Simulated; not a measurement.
# GeNH₂ (quartet): one geometry, many settings at distance Ge1–N2 = 7.760 Å

What do other methods and options give for GeNH₂ (quartet) at this geometry, and how long do they take?

The runs use an electronic-structure code, Gaussian basis; the settings change from run to run.

31 further runs of the same task are left out: 6 for a known fault of the program, 18 that didn't finish, 7 set aside as unsound or not needed.

### Step 1. The geometry

The geometry derives from a PBE0/def2-TZVP stationary point (not a proven minimum). One bond is set to the value named and the two fragments are kept rigid. No spin-orbit coupling is included. The filled d shell of Ge may be among the frozen orbitals whatever the setting's name suggests; the logs give the count.

4 atoms, charge 0, spin multiplicity 4.

Atoms are counted from 1 here; the program's logs count them from 0.

Bond lengths: N2–H3 1.021 Å, N2–H4 1.021 Å. Angles: H3–N2–H4 108.9°.

### Step 2. BCCD on ROHF/STO-3G

The input, in.yaml:

```yaml
crystal:
  periodic: [false, false, false]
  atoms:
    - {symbol: Ge, position_ang: [0.000000, 0.000000, 6.116958]}
    - {symbol: N, position_ang: [0.000000, 0.000000, -1.643042]}
    - {symbol: H, position_ang: [0.000000, 0.830871, -2.236958]}
    - {symbol: H, position_ang: [0.000000, -0.830871, -2.236958]}
basis:
  gaussian: {orbitals: STO-3G, fitting: {mean_field: def2-universal-jkfit}}
magnetization: {spin_polarized: false, initial_magnetization: 3}
correlation: {method: bccd, electrons: outside_noble_gas}
accuracy: high
```

Started as:

```console
> dft run in.yaml --threads 1 --pin off --events-out ev --progress --plain --max-ram 2393MiB
```

The log of the run, cut to the lines that bear on the results:

```text
Functional definition: HF
  name "HF"
  cite "Fock, Z. Phys. 61, 126 (1930) doi:10.1007/BF01340294"
  parent pbe
[...]
379 factors; integrals over basis functions are off by at most 1.6e-2 eV
[...]
mean field -57319.94151996 eV, -2106.4689980067 hartree, gradient 1.6e-8 eV, S^2 3.750000; 16 other end points of the search recorded, 0 dependent functions left out
[...]
determinant -57319.94151996 eV, -2106.4689980067 hartree, with singles and doubles -57321.58036293 eV, -2106.5292243748 hartree
determinant -57319.93700714 eV, -2106.4688321635 hartree, with singles and doubles -57321.57617218 eV, -2106.5290703677 hartree
determinant -57319.93694827 eV, -2106.4688300001 hartree, with singles and doubles -57321.57612351 eV, -2106.5290685791 hartree
determinant -57317.64176034 eV, -2106.3844833996 hartree, with singles and doubles -57319.07780253 eV, -2106.4372569766 hartree
determinant -57317.64027001 eV, -2106.3844286310 hartree, with singles and doubles -57319.07648879 eV, -2106.4372086977 hartree
determinant -57317.64008937 eV, -2106.3844219925 hartree, with singles and doubles -57319.07632131 eV, -2106.4372025430 hartree
determinant -57319.94151996 eV, -2106.4689980067 hartree, with singles and doubles -57321.58075679 eV, -2106.5292388492 hartree
determinant -57319.93700714 eV, -2106.4688321635 hartree, with singles and doubles -57321.57656660 eV, -2106.5290848626 hartree
determinant -57319.93694827 eV, -2106.4688300001 hartree, with singles and doubles -57321.57651805 eV, -2106.5290830782 hartree
15 core orbitals not correlated, not the lowest: weight in the atoms' cores, before any rotation towards them, 0.996 or more for the frozen orbitals, at most 0.004 for the correlated occupied ones
reference -57319.94151996 eV, -2106.4689980067 hartree; 7, 4 occupied and 3, 6 virtual orbitals, 379 factors
second order -1.02180514 eV of doubles, -0.03354287 eV of singles
cycle   1  -1.63993860 eV  change   -7.0e-4 eV  update   2.2e-3
[...]
cycle  19  -1.63895396 eV  change  -9.0e-10 eV  update  7.8e-10
Total energy: -57321.58047392 eV, -2106.5292284539 hartree
```

Run time: 1.9 s. Hardware: 1 thread of Arm Neoverse V1, shared host.

From the report: correlation -1.6390 eV; largest double amplitude 0.14.

### Step 3. CCSD(T) on ROHF/STO-3G

in.yaml, as its differences from that of step 2:

```diff
@@ -8,5 +8,6 @@
 basis:
-  gaussian: {orbitals: STO-3G, fitting: {mean_field: def2-universal-jkfit}}
+  gaussian: {orbitals: STO-3G}
 magnetization: {spin_polarized: false, initial_magnetization: 3}
-correlation: {method: bccd, electrons: outside_noble_gas}
+correlation: {method: ccsd_t, electrons: outside_noble_gas}
 accuracy: high
+output: {forces: true}
```

Same command.

The log of the run, cut to the lines that bear on the results:

```text
Functional definition: HF
  name "HF"
  cite "Fock, Z. Phys. 61, 126 (1930) doi:10.1007/BF01340294"
  parent pbe
[...]
275 factors; integrals over basis functions are off by at most 1.5e-8 eV
[...]
mean field -57319.92401616 eV, -2106.4683547541 hartree, gradient 4.4e-9 eV, S^2 3.750000; 16 other end points of the search recorded, 0 dependent functions left out
[...]
determinant -57319.92401616 eV, -2106.4683547541 hartree, with singles and doubles -57321.56307352 eV, -2106.5285890009 hartree
determinant -57319.91950100 eV, -2106.4681888247 hartree, with singles and doubles -57321.55888103 eV, -2106.5284349298 hartree
determinant -57319.91944227 eV, -2106.4681866667 hartree, with singles and doubles -57321.55883247 eV, -2106.5284331452 hartree
determinant -57317.62435645 eV, -2106.3838438182 hartree, with singles and doubles -57319.06057726 eV, -2106.4366239596 hartree
[...]
15 core orbitals not correlated, not the lowest: weight in the atoms' cores, before any rotation towards them, 0.996 or more for the frozen orbitals, at most 0.004 for the correlated occupied ones
reference -57319.92401616 eV, -2106.4683547541 hartree; 7, 4 occupied and 3, 6 virtual orbitals, 275 factors
second order -1.02206808 eV of doubles, -0.03354393 eV of singles
cycle   1  -1.63945489 eV  change   -4.0e-6 eV  update   4.0e-6
[...]
cycle  15  -1.63945914 eV  change   -1.3e-9 eV  update  5.2e-10
perturbative correction -0.00153815 eV, -0.0000565258 hartree
[...]
Total energy: -57321.56501345 eV, -2106.5286602922 hartree
Atom 0 at     0.000000     0.000000     6.116958 Å, force    -0.000000    -0.000000    -0.001512 eV/Å
Atom 1 at     0.000000     0.000000    -1.643042 Å, force     0.000000     0.000000     5.197351 eV/Å
Atom 2 at     0.000000     0.830871    -2.236958 Å, force    -0.000000     1.871534    -2.597920 eV/Å
Atom 3 at     0.000000    -0.830871    -2.236958 Å, force    -0.000000    -1.871534    -2.597920 eV/Å
Dipole moment:    -0.000000     0.000000    -0.359574 e Å
```

Wall time 1.6 s (1 thread of Arm Neoverse V1, shared host).

From the report: correlation -1.6410 eV; T1 0.010; largest double amplitude 0.14.

### Step 4. HF/def2-mTZVP

in.yaml, as its differences from that of step 3:

```diff
@@ -8,6 +8,5 @@
 basis:
-  gaussian: {orbitals: STO-3G}
+  gaussian: {orbitals: def2-mTZVP}
 magnetization: {spin_polarized: false, initial_magnetization: 3}
-correlation: {method: ccsd_t, electrons: outside_noble_gas}
-accuracy: high
-output: {forces: true}
+hamiltonian: {xc: hf}
+output: {orbitals: {seedname: orbitals}}
```

Same command.

The log of the run:

```text
Functional definition: HF
  name "HF"
  cite "Fock, Z. Phys. 61, 126 (1930) doi:10.1007/BF01340294"
  parent pbe
  exchange = exact_x
  correlation = 0
565 factors; integrals over basis functions are off by at most 1.1e-3 eV
mean field evaluation 1: about -57983.6023 eV, gradient 1.7e1 eV
mean field evaluation 2: about -57983.6280 eV, gradient 1.7e1 eV
mean field evaluation 4: about -57984.4509 eV, gradient 1.8e0 eV
mean field evaluation 8: about -57984.4609 eV, gradient 4.1e-4 eV
mean field evaluation 16: about -57984.4623 eV, gradient 5.3e-2 eV
mean field evaluation 32: about -57984.4703 eV, gradient 5.2e-6 eV
mean field evaluation 64: about -57984.4611 eV, gradient 1.7e-2 eV
mean field evaluation 96: about -57984.4611 eV, gradient 1.8e-3 eV
mean field -57984.47031170 eV, -2130.8899806692 hartree, gradient 4.2e-6 eV, S^2 3.750000; 4 other end points of the search recorded, 0 dependent functions left out
reference -57984.47031170 eV, -2130.8899806692 hartree; 22, 19 occupied and 39, 42 virtual orbitals, 565 factors
Total energy: -57984.47031170 eV, -2130.8899806692 hartree
```

It took 1.8 s on 1 thread of Arm Neoverse V1, shared host.

### Step 5. CASCI(5,7)/STO-3G

in.yaml, as its differences from that of step 4:

```diff
@@ -8,5 +8,7 @@
 basis:
-  gaussian: {orbitals: def2-mTZVP}
+  gaussian: {orbitals: STO-3G}
 magnetization: {spin_polarized: false, initial_magnetization: 3}
-hamiltonian: {xc: hf}
-output: {orbitals: {seedname: orbitals}}
+hamiltonian: {pseudopotentials: {relativity: none}}
+correlation: {active_space: {window: {electrons: 5, orbitals: 7}, fixed_orbitals: true}}
+scf: {lower_state_search: full}
+output: {forces: true}
```

Launched as before.

The log of the run, cut to the lines that bear on the results:

```text
Functional definition: HF
  name "HF"
  cite "Fock, Z. Phys. 61, 126 (1930) doi:10.1007/BF01340294"
  parent pbe
[...]
252 factors; integrals over basis functions are off by at most 2.6e-5 eV
[...]
mean field -57319.92400630 eV, -2106.4683543915 hartree, gradient 1.7e-9 eV, S^2 3.750000; 17 other end points of the search recorded, 0 dependent functions left out
reference -57319.92400630 eV, -2106.4683543915 hartree; 22, 19 occupied and 3, 6 virtual orbitals, 252 factors
state -57320.04787287 eV, -2106.4729064040 hartree
[...]
Total energy: -57320.04787287 eV, -2106.4729064040 hartree
Atom 0 at     0.000000     0.000000     6.116958 Å, force     0.000000     0.000000    -0.001580 eV/Å
Atom 1 at     0.000000     0.000000    -1.643042 Å, force    -0.000000     0.000000     3.753253 eV/Å
Atom 2 at     0.000000     0.830871    -2.236958 Å, force     0.000000     0.904032    -1.875837 eV/Å
Atom 3 at     0.000000    -0.830871    -2.236958 Å, force     0.000000    -0.904032    -1.875837 eV/Å
Dipole moment:    -0.000000    -0.000000    -0.368151 e Å
```

Wall time 0.87 s (1 thread of Arm Neoverse V1, shared host).

From the report: 62 determinants; active occupations 1.99, 1.00, 1.00, 1.00, 0.00, 0.00, 0.00.

### Step 6. BCCD(T) on ROHF/cc-pVDZ

The input, in.yaml:

```yaml
crystal:
  periodic: [false, false, false]
  atoms:
    - {symbol: Ge, position_ang: [0.000000, 0.000000, 6.116958]}
    - {symbol: N, position_ang: [0.000000, 0.000000, -1.643042]}
    - {symbol: H, position_ang: [0.000000, 0.830871, -2.236958]}
    - {symbol: H, position_ang: [0.000000, -0.830871, -2.236958]}
basis:
  gaussian: {orbitals: cc-pVDZ}
magnetization: {spin_polarized: false, initial_magnetization: 3}
correlation: {method: bccd_t, electrons: valence}
```

Same command.

The log of the run, cut to the lines that bear on the results:

```text
Functional definition: HF
  name "HF"
  cite "Fock, Z. Phys. 61, 126 (1930) doi:10.1007/BF01340294"
  parent pbe
[...]
553 factors; integrals over basis functions are off by at most 1.3e-3 eV
[...]
mean field -57983.39357014 eV, -2130.8504111467 hartree, gradient 8.6e-10 eV, S^2 3.750000; 16 other end points of the search recorded, 0 dependent functions left out
[...]
determinant -57983.39357014 eV, -2130.8504111467 hartree, with singles and doubles -57989.95357150 eV, -2131.0914867504 hartree
determinant -57983.38548902 eV, -2130.8501141713 hartree, with singles and doubles -57989.94638982 eV, -2131.0912228286 hartree
determinant -57983.38531109 eV, -2130.8501076323 hartree, with singles and doubles -57989.94623285 eV, -2131.0912170598 hartree
determinant -57981.39644204 eV, -2130.7770180430 hartree, with singles and doubles -57987.93358690 eV, -2131.0172536854 hartree
[...]
determinant -57983.39357014 eV, -2130.8504111467 hartree, with singles and doubles -57989.95357714 eV, -2131.0914869575 hartree
determinant -57983.38548902 eV, -2130.8501141713 hartree, with singles and doubles -57989.94639536 eV, -2131.0912230321 hartree
determinant -57983.38531109 eV, -2130.8501076323 hartree, with singles and doubles -57989.94623847 eV, -2131.0912172663 hartree
10 core orbitals not correlated: weight in the atoms' cores, before any rotation towards them, 1.000 or more for the frozen orbitals, at most 0.000 for the correlated occupied ones
reference -57983.39357014 eV, -2130.8504111467 hartree; 12, 9 occupied and 29, 32 virtual orbitals, 553 factors
second order -5.46358825 eV of doubles, -0.13526436 eV of singles
cycle   1  -6.56013254 eV  change   -1.3e-4 eV  update   1.9e-3
[...]
cycle   6  -6.55848262 eV  change    7.2e-6 eV  update   1.3e-5
perturbative correction -0.11669809 eV, -0.0042885756 hartree
Total energy: -57990.06875084 eV, -2131.0957195130 hartree
```

It took 15 s on 1 thread of Arm Neoverse V1, shared host.

From the report: correlation -6.6752 eV; largest double amplitude 0.10.

### Step 7. BCCD(T) on ROHF/def2-mTZVP

in.yaml, as its differences from that of step 6:

```diff
@@ -8,4 +8,4 @@
 basis:
-  gaussian: {orbitals: cc-pVDZ}
+  gaussian: {orbitals: def2-mTZVP}
 magnetization: {spin_polarized: false, initial_magnetization: 3}
-correlation: {method: bccd_t, electrons: valence}
+correlation: {method: bccd_t, electrons: outside_noble_gas, diis_vectors: 4}
```

Same command.

The log of the run, cut to the lines that bear on the results:

```text
Functional definition: HF
  name "HF"
  cite "Fock, Z. Phys. 61, 126 (1930) doi:10.1007/BF01340294"
  parent pbe
[...]
565 factors; integrals over basis functions are off by at most 1.1e-3 eV
[...]
mean field -57984.47031170 eV, -2130.8899806692 hartree, gradient 1.1e-6 eV, S^2 3.750000; 14 other end points of the search recorded, 0 dependent functions left out
[...]
determinant -57984.47031170 eV, -2130.8899806692 hartree, with singles and doubles -57990.58909835 eV, -2131.1148419313 hartree
determinant -57984.46112405 eV, -2130.8896430293 hartree, with singles and doubles -57990.58053983 eV, -2131.1145274116 hartree
determinant -57984.46090093 eV, -2130.8896348300 hartree, with singles and doubles -57990.58033043 eV, -2131.1145197163 hartree
determinant -57982.48925580 eV, -2130.8171782079 hartree, with singles and doubles -57988.61232700 eV, -2131.0421969242 hartree
[...]
determinant -57984.47031170 eV, -2130.8899806692 hartree, with singles and doubles -57990.57541501 eV, -2131.1143390780 hartree
determinant -57984.46112405 eV, -2130.8896430293 hartree, with singles and doubles -57990.56686588 eV, -2131.1140249032 hartree
determinant -57984.46090093 eV, -2130.8896348300 hartree, with singles and doubles -57990.56665598 eV, -2131.1140171894 hartree
[...]
15 core orbitals not correlated: weight in the atoms' cores, before any rotation towards them, 1.000 or more for the frozen orbitals, at most 0.000 for the correlated occupied ones
reference -57984.47031170 eV, -2130.8899806692 hartree; 7, 4 occupied and 39, 42 virtual orbitals, 565 factors
second order -5.08095970 eV of doubles, -0.12727856 eV of singles
cycle   1  -6.10379651 eV  change    1.3e-3 eV  update   2.1e-3
[...]
cycle   7  -6.10222927 eV  change    2.0e-6 eV  update   5.9e-6
perturbative correction -0.11188363 eV, -0.0041116476 hartree
Total energy: -57990.68442459 eV, -2131.1183451061 hartree
```

It took 13 s on 1 thread of Arm Neoverse V1, shared host.

From the report: correlation -6.2141 eV; largest double amplitude 0.10.

### Step 8. CCSD on ROHF/cc-pVDZ

in.yaml, as its differences from that of step 7:

```diff
@@ -8,4 +8,4 @@
 basis:
-  gaussian: {orbitals: def2-mTZVP}
+  gaussian: {orbitals: cc-pVDZ}
 magnetization: {spin_polarized: false, initial_magnetization: 3}
-correlation: {method: bccd_t, electrons: outside_noble_gas, diis_vectors: 4}
+correlation: {method: ccsd, electrons: valence}
```

Same command.

The log of the run, cut to the lines that bear on the results:

```text
Functional definition: HF
  name "HF"
  cite "Fock, Z. Phys. 61, 126 (1930) doi:10.1007/BF01340294"
  parent pbe
[...]
553 factors; integrals over basis functions are off by at most 1.3e-3 eV
[...]
mean field -57983.39357014 eV, -2130.8504111467 hartree, gradient 8.6e-10 eV, S^2 3.750000; 16 other end points of the search recorded, 0 dependent functions left out
[...]
determinant -57983.39357014 eV, -2130.8504111467 hartree, with singles and doubles -57989.95357150 eV, -2131.0914867504 hartree
determinant -57983.38548902 eV, -2130.8501141713 hartree, with singles and doubles -57989.94638982 eV, -2131.0912228286 hartree
determinant -57983.38531109 eV, -2130.8501076323 hartree, with singles and doubles -57989.94623285 eV, -2131.0912170598 hartree
determinant -57981.39644204 eV, -2130.7770180430 hartree, with singles and doubles -57987.93358690 eV, -2131.0172536854 hartree
[...]
determinant -57981.39286115 eV, -2130.7768864478 hartree, with singles and doubles -57987.93043752 eV, -2131.0171379480 hartree
determinant -57983.39357014 eV, -2130.8504111467 hartree, with singles and doubles -57989.95357714 eV, -2131.0914869575 hartree
determinant -57983.38548902 eV, -2130.8501141713 hartree, with singles and doubles -57989.94639536 eV, -2131.0912230321 hartree
determinant -57983.38531109 eV, -2130.8501076323 hartree, with singles and doubles -57989.94623847 eV, -2131.0912172663 hartree
10 core orbitals not correlated: weight in the atoms' cores, before any rotation towards them, 1.000 or more for the frozen orbitals, at most 0.000 for the correlated occupied ones
reference -57983.39357014 eV, -2130.8504111467 hartree; 12, 9 occupied and 29, 32 virtual orbitals, 553 factors
second order -5.46358825 eV of doubles, -0.13526436 eV of singles
cycle   1  -6.56000558 eV  change    1.4e-6 eV  update   2.0e-6
Total energy: -57989.95357571 eV, -2131.0914869052 hartree
```

Wall time 12 s (1 thread of Arm Neoverse V1, shared host).

From the report: correlation -6.5600 eV; T1 0.012; largest double amplitude 0.10.

### Step 9. CISD/aug-cc-pVDZ

in.yaml, as its differences from that of step 8:

```diff
@@ -8,4 +8,5 @@
 basis:
-  gaussian: {orbitals: cc-pVDZ}
+  gaussian: {orbitals: aug-cc-pVDZ}
 magnetization: {spin_polarized: false, initial_magnetization: 3}
-correlation: {method: ccsd, electrons: valence}
+correlation: {active_space: {ras: {orbitals: [4, 3, 55], electrons: 11, max_holes: 2, max_particles: 2}, fixed_orbitals: true}}
+accuracy: high
```

The command is unchanged.

The log of the run:

```text
Functional definition: HF
  name "HF"
  cite "Fock, Z. Phys. 61, 126 (1930) doi:10.1007/BF01340294"
  parent pbe
  exchange = exact_x
  correlation = 0
1361 factors; integrals over basis functions are off by at most 1.7e-8 eV
mean field evaluation 1: about -57982.5784 eV, gradient 1.7e1 eV
mean field evaluation 2: about -57982.5793 eV, gradient 1.7e1 eV
mean field evaluation 4: about -57983.6207 eV, gradient 1.8e0 eV
mean field evaluation 8: about -57983.6330 eV, gradient 1.1e-3 eV
mean field evaluation 16: about -57983.6337 eV, gradient 1.4e-1 eV
mean field evaluation 32: about -57983.6416 eV, gradient 1.4e-8 eV
mean field evaluation 64: about -57983.6416 eV, gradient 6.3e-3 eV
mean field evaluation 96: about -57983.6409 eV, gradient 8.6e-2 eV
mean field -57983.64157267 eV, -2130.8595250716 hartree, gradient 1.6e-8 eV, S^2 3.750000; 12 other end points of the search recorded, 0 dependent functions left out
reference -57983.64157267 eV, -2130.8595250716 hartree; 22, 19 occupied and 55, 58 virtual orbitals, 1361 factors
state -57989.63146933 eV, -2131.0796497140 hartree
Total energy: -57989.63146933 eV, -2131.0796497140 hartree
```

Run time: 28 s. Hardware: 1 thread of Arm Neoverse V1, shared host.

From the report: 165,789 determinants.

### Step 10. BCCD(T) on UHF/cc-pVDZ

The input, in.yaml:

```yaml
crystal:
  periodic: [false, false, false]
  atoms:
    - {symbol: Ge, position_ang: [0.000000, 0.000000, 6.116958]}
    - {symbol: N, position_ang: [0.000000, 0.000000, -1.643042]}
    - {symbol: H, position_ang: [0.000000, 0.830871, -2.236958]}
    - {symbol: H, position_ang: [0.000000, -0.830871, -2.236958]}
basis:
  gaussian: {orbitals: cc-pVDZ}
magnetization: {spin_polarized: true, initial_magnetization: 3}
correlation: {method: bccd_t, electrons: outside_noble_gas, diis_vectors: 2}
accuracy: high
scf: {omitted_lower_state_checks: [cluster_reference]}
output: {forces: true}
```

Launched as before.

The log of the run, cut to the lines that bear on the results:

```text
Functional definition: HF
  name "HF"
  cite "Fock, Z. Phys. 61, 126 (1930) doi:10.1007/BF01340294"
  parent pbe
[...]
898 factors; integrals over basis functions are off by at most 1.8e-8 eV
[...]
mean field -57983.60227881 eV, -2130.8580810489 hartree, gradient 7.8e-9 eV, S^2 3.766664; 12 other end points of the search recorded, 0 dependent functions left out
15 core orbitals not correlated: weight in the atoms' cores, before any rotation towards them, 1.000 or more for the frozen orbitals, at most 0.000 for the correlated occupied ones
reference -57983.60227881 eV, -2130.8580810489 hartree; 7, 4 occupied and 29, 32 virtual orbitals, 898 factors
second order -4.98394378 eV of doubles, -0.00000000 eV of singles
cycle   1  -5.68202788 eV  change   -7.0e-1 eV  update   6.1e-2
[...]
cycle  29  -5.94549956 eV  change   2.0e-10 eV  update   1.3e-9
perturbative correction -0.09179431 eV, -0.0033733786 hartree
[...]
Total energy: -57989.63957267 eV, -2131.0799475063 hartree
Atom 0 at     0.000000     0.000000     6.116958 Å, force     0.000000    -0.000000    -0.002701 eV/Å
Atom 1 at     0.000000     0.000000    -1.643042 Å, force    -0.000000     0.000000     1.593372 eV/Å
Atom 2 at     0.000000     0.830871    -2.236958 Å, force     0.000000     0.159248    -0.795336 eV/Å
Atom 3 at     0.000000    -0.830871    -2.236958 Å, force     0.000000    -0.159248    -0.795336 eV/Å
Dipole moment:     0.000000     0.000000    -0.376742 e Å
Checks for a lower state left out: cluster_reference
```

It took 14 s on 1 thread of Arm Neoverse V1, shared host.

From the report: ⟨S²⟩ of the determinant 3.767 (pure quartet: 3.75); correlation -6.0373 eV; largest double amplitude 0.10.

### Step 11. All runs side by side

Where basis and cores are those of an earlier UCCSDT(Q)/cc-pVDZ run (-57989.6629 eV), and the state is the same kind, the miss against it is given.

```csv
level,correlated,functions,energy (eV),from UCCSDT(Q) (meV),time
BCCD on ROHF/STO-3G,outside noble gas,25,-57321.5805,,1.9 s
CCSD(T) on ROHF/STO-3G,outside noble gas,25,-57321.5650,,1.6 s
HF/def2-mTZVP,,61,-57984.4703,,1.8 s
"CASCI(5,7)/STO-3G",,25,-57320.0479,,0.87 s
BCCD(T) on ROHF/cc-pVDZ,valence,51,-57990.0688,,15 s
BCCD(T) on ROHF/def2-mTZVP,outside noble gas,61,-57990.6844,,13 s
CCSD on ROHF/cc-pVDZ,valence,51,-57989.9536,,12 s
CISD/aug-cc-pVDZ,outside noble gas,77,-57989.6315,,28 s
BCCD(T) on UHF/cc-pVDZ,outside noble gas,51,-57989.6396,23.3,14 s
```

### Step 12. What came out

| quantity | value |
| --- | --- |
| runs | 9 |
| quickest | CASCI(5,7)/STO-3G, 0.87 s |
| slowest | CISD/aug-cc-pVDZ, 28 s |

What this shows: Total energies in different bases, with other cores or another treatment of relativity can't be set against each other. CISD/aug-cc-pVDZ took 32 times as long as CASCI(5,7)/STO-3G; the jobs differ in more than the method.
